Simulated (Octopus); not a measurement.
**Si2Ru under changes of volume**

One of the cells (14.596 Å³/atom); the others are scaled copies at fixed shape and fractional positions:

```
Ru Si
1.0
     2.87999    0.00000    0.00000
     0.00000    2.87999    0.00000
     0.00000    0.00000    5.27942
Ru Si
1 2
Direct
  0.00000 0.00000 0.00000
  0.50000 0.50000 0.27949
  0.50000 0.50000 0.72051
```

The cell comes from a database or a generator and needn't be the stable form of this composition.

```yaml
Program: Octopus 16.4
Functional: PBEsol
Potentials_or_basis: pseudodojo_pbesol (PseudoDojo 0.4, PBEsol)
Grid_spacing: 0.115 × 0.115 × 0.117 Å
k_mesh: 9 × 9 × 5
Occupations: fermi-dirac, width 0.05 eV
Spin: no spin polarisation
```

| volume (Å³/atom) | energy over the lowest point (meV/atom) | largest force (eV/Å) |
| --- | --- | --- |
| 13.721 | ? | ? |
| 14.013 | 0.70 | 0.007 |
| 14.304 | 0.00 | 0.144 |
| 14.596 | 6.14 | 0.273 |
| 14.888 | 18.17 | 0.378 |
| 15.180 | 35.82 | 0.472 |
| 15.472 | 59.21 | 0.561 |

**Question.** What does the run at 13.721 Å³/atom give?

**Answer.** Energy over the lowest point 8.34 meV/atom; largest force 0.157 eV/Å.

Worked out: A Birch-Murnaghan fit of order 3 (a polynomial in V^(-2/3)) to the other rows has its minimum at 14.18 Å³/atom with B0 = V·E''(V) = 178 GPa (rough, since the energies scatter) at fixed shape and positions, which overstates the stiffness. It gives 8.10 meV/atom at 13.721 Å³/atom, against the run's 8.34.

Energies are extrapolated to zero smearing.

Time and hardware: 7 timed runs behind this (PBEsol equation of state; inputs of 3 atoms) needed 5.9 to 7.2 min of wall time each (median 6.9 min), on one thread of Intel Xeon 6975P-C (Granite Rapids). Launch command: `OMP_NUM_THREADS=1 octopus > out.log`. The hosts were shared with other jobs.
